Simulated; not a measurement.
# CuI (Marshite): a relaxation

The task is a relaxation on CuI (Marshite). The structure is shown as the input types it.

Program: an electronic-structure code. Level of theory: Kohn-Sham DFT, with the functional, basis and potentials that each input names (as first typed). These are calculated values, not measurements.

## Step 1: The system as given

It takes space group P4/nmm (No. 129, tetragonal). Conventional cell: a = 4.023 Å, b = 4.023 Å, c = 5.651 Å, α = 90.00°, β = 90.00°, γ = 90.00°. Cu (site symmetry -4m2) has 4 I at 2.60 Å and 4 Cu at 2.84 Å in its first shell of neighbours. I (site symmetry 4mm) has 4 Cu at 2.60 Å in its first shell of neighbours.

Coordinates:

```cif
data_structure
_symmetry_space_group_name_H-M 'P4/nmm:1'
_symmetry_Int_Tables_number 129
_cell_length_a 4.0229
_cell_length_b 4.0229
_cell_length_c 5.6506
_cell_angle_alpha 90.000
_cell_angle_beta 90.000
_cell_angle_gamma 90.000
_cell_volume 91.45
loop_
_atom_site_label
_atom_site_type_symbol
_atom_site_symmetry_multiplicity
_atom_site_Wyckoff_symbol
_atom_site_fract_x
_atom_site_fract_y
_atom_site_fract_z
_atom_site_occupancy
Cu1 Cu 2 a 0.00000 0.00000 0.00000 1
I1 I 2 c 0.00000 0.50000 0.29130 1
```

## Step 2: The run

File input.yaml:

```yaml
crystal:
  lattice:
    - [4.0229, 0.0, 0.0]
    - [0.0, 4.0229, 0.0]
    - [0.0, 0.0, 5.6506]
  atoms:
    - { symbol: Cu, position: [0.0, 0.0, 0.0] }
    - { symbol: Cu, position: [0.5, 0.5, 0.0] }
    - { symbol: I, position: [0.0, 0.5, 0.2913] }
    - { symbol: I, position: [0.5, 0.0, 0.7087] }
kpoints:
  mp_grid: { grid: [6, 6, 4] }
scf:
  occupations: { method: fixed }
  max_iter: 75
hamiltonian:
  xc: pbesol
  pseudopotentials: { kind: paw }
  hubbard: { sites: [{ species: Cu, l: f, u_eff: 4.0 }] }
relax:
  f_tol: 0.002
  max_steps: 80
  cell: {}
output:
  forces: true
  stress: true
```

Run with:

```bash
$ dft run input.yaml --threads 2 --pin off --max-ram 6144MiB --backend cpu --events-out ev --progress --plain --runs-dir out
```

The log of the run:

```text
Error: inconsistent input (hamiltonian.hubbard.sites[].l, hamiltonian.hubbard.sites[].shell): the file of Cu doesn't list 4f, and it can't be added: PBE doesn't bind the shell 4f of the free atom, whose level lies at +1.10 eV. Type an atom or ion with it (hamiltonian.pseudopotentials.projection_atoms), take another file or name another shell
```

Wall time 0.19 s (2 threads of Intel Xeon Platinum 8124M at 3.00GHz (Skylake/Cascade Lake), shared host); peak memory 0.11 GiB.

## Step 3: What went wrong

Nothing was computed: the input was turned down at the start. Its message: «inconsistent input (hamiltonian.hubbard.sites[].l, hamiltonian.hubbard.sites[].shell): the file of Cu doesn't list 4f, and it can't be added: PBE doesn't bind the shell 4f of the free atom, whose level lies at +1.10 eV ...»

Look at the input: hamiltonian.hubbard.sites is [{species: Cu, l: f, u_eff: 4.0}]. The Hubbard term names a species or shell that the system's potentials don't have.

What to do: delete hamiltonian.hubbard.sites.

## Step 4: The mended run

Level of this run: DFT, PBEsol, PAW with the program's default frozen-core files, scalar-relativistic; relaxation of cell and atoms.

Besides the cure, the input differs in kpoints.mp_grid, scf.occupations, scf.max_iter.

Edit input.yaml of step 2 so:

```diff
@@ -11,6 +11,5 @@
 kpoints:
-  mp_grid: { grid: [6, 6, 4] }
+  mp_grid: { grid: [8, 8, 6] }
 scf:
-  occupations: { method: fixed }
-  max_iter: 75
+  occupations: { method: fermi_dirac, width: 0.05 }
 hamiltonian:
@@ -18,3 +17,2 @@
   pseudopotentials: { kind: paw }
-  hubbard: { sites: [{ species: Cu, l: f, u_eff: 4.0 }] }
 relax:
```

Run with:

```bash
$ dft run input.yaml --threads 2 --pin off --max-ram 6144MiB --backend cpu --events-out ev --progress --plain --runs-dir out
```

The main lines of its log:

```text
[...]
Basis set: ecut = 420 eV, 1811 PW (Γ), exchange–correlation on 54×54×80 points (8 copies of the dense FFT grid, shifted against one another)
[...]
k-points: 60 of 384
[...]
SCF iter   1: F=—  HF=-28042.484236 eV  |F-HF|=—  |Δ(HF+E_count)|=         —  Δρ=1.10e-2  dr2=6.88e-2  ethr=1.77e-3  ⟨swp⟩=8.7  Hψ=11882  notcnv=0  defer=8
preconditioner: auto → Resta (q_TF=auto, 2.622 Å⁻¹)  ε∞=7.0  [insulator: Δε(μ)=1.363 eV  Ē_g=9.516 eV  σ=0.050 eV  W_gap=1.00  n_scr=28 (ndim 8)  ℏωp=23.3 eV  f_vac=0.072  D(μ)=0.00/eV (n_scr^D=0)  ε∞_Penn≈7.0]
SCF iter   2: F=—  HF=-28042.480702 eV  |F-HF|=—  |Δ(HF+E_count)|=   3.53e-3  Δρ=7.67e-3  dr2=3.16e-2  ethr=9.56e-5  ⟨swp⟩=2.1  Hψ=5611  notcnv=0  defer=159
[...]
relax step   1: F+E_penalty+E_count = -28042.46935865 eV  Δ(F+E_penalty+E_count) = +0.000e0 eV  max|allowed force component| = 8.974e-2 eV/Å  Δτ_max = 0.0000 Å  P = +2.590 GPa  Ω = 91.448 Å³  (8 SCF iters, dr2 threshold 1.00e-7 eV, accepted)
[...]
Basis set: ecut = 420 eV, 1923 PW (Γ), exchange–correlation on 54×54×80 points (8 copies of the dense FFT grid, shifted against one another)
[...]
relax step   2: F+E_penalty+E_count = -28042.54884106 eV  Δ(F+E_penalty+E_count) = -7.948e-2 eV  max|allowed force component| = 1.786e-1 eV/Å  Δτ_max = 0.1091 Å  P = +0.807 GPa  Ω = 99.170 Å³  energy of the carried Pulay correction = -2.583e-3 eV  (8 SCF iters
[...]
Basis set: ecut = 420 eV, 1957 PW (Γ), exchange–correlation on 54×54×80 points (8 copies of the dense FFT grid, shifted against one another)
[...]
relax step   3: F+E_penalty+E_count = -28042.56537739 eV  Δ(F+E_penalty+E_count) = -1.654e-2 eV  max|allowed force component| = 1.356e-2 eV/Å  Δτ_max = 0.0040 Å  P = -0.158 GPa  Ω = 101.044 Å³  energy of the carried Pulay correction = -3.179e-3 eV  (6 SCF iter
[...]
Basis set: ecut = 420 eV, 2021 PW (Γ), exchange–correlation on 54×54×80 points (8 copies of the dense FFT grid, shifted against one another)
[...]
relax step   4: F+E_penalty+E_count = -28042.57790898 eV  Δ(F+E_penalty+E_count) = -1.253e-2 eV  max|allowed force component| = 3.434e-2 eV/Å  Δτ_max = 0.0250 Å  P = -0.298 GPa  Ω = 102.426 Å³  energy of the carried Pulay correction = -3.611e-3 eV  (7 SCF iter
[...]
Basis set: ecut = 420 eV, 2005 PW (Γ), exchange–correlation on 54×54×80 points (8 copies of the dense FFT grid, shifted against one another)
[...]
relax step   5: F+E_penalty+E_count = -28042.57890044 eV  Δ(F+E_penalty+E_count) = -9.915e-4 eV  max|allowed force component| = 4.043e-2 eV/Å  Δτ_max = 0.0012 Å  P = +0.212 GPa  Ω = 101.453 Å³  energy of the carried Pulay correction = -3.308e-3 eV  (6 SCF iter
[...]
SCF iter   8: F=-28042.588768 eV  HF=-28042.588768 eV  |F-HF|=3.64e-12  |Δ(HF+E_count)|=   1.11e-9  Δρ=1.76e-7  dr2=2.45e-11  ethr=1.00e-12  ⟨swp⟩=3.9  Hψ=11364  notcnv=0
[...]
relax step  11: F+E_penalty+E_count = -28042.58876806 eV  Δ(F+E_penalty+E_count) = -6.002e-4 eV  max|allowed force component| = 7.452e-4 eV/Å  Δτ_max = 0.0000 Å  P = -0.008 GPa  Ω = 103.870 Å³  stress off target by 8.43e-3 GPa  SCF on the basis re-selected at 
[...]
SCF converged after 8 iterations
Free energy (F): -28042.588768 eV
[...]
E sigma→0 (E₀):  -28042.588768 eV
Fermi energy:    9.677154 eV
[...]
  P = ⅓ Tr σ = -0.0079 GPa (-0.079 kbar)
--- Relaxed structure (9 steps of the walk, 9 accepted, 2 SCFs on fresh bases) ---
[...]
```

Wall time 63 s (2 threads of Intel Xeon Platinum 8124M at 3.00GHz (Skylake/Cascade Lake), shared host); peak memory 0.6 GiB.

## Step 5: What came out

| quantity | value |
| --- | --- |
| first try | refused |
| cause | U on a missing shell |
| second try | converged |
| energy (zero set by the potentials) | -28042.5888 eV |
| pressure | -0.01 GPa |
| gap on the mesh | 1.52 eV |
| largest force | 0.001 eV/Å |

What this shows: The second try converges. The gap of the reference lacks spin-orbit coupling, though the cell holds I.

The cell is layered and no dispersion term is used, so the spacing and stiffness across the layers are uncertain.
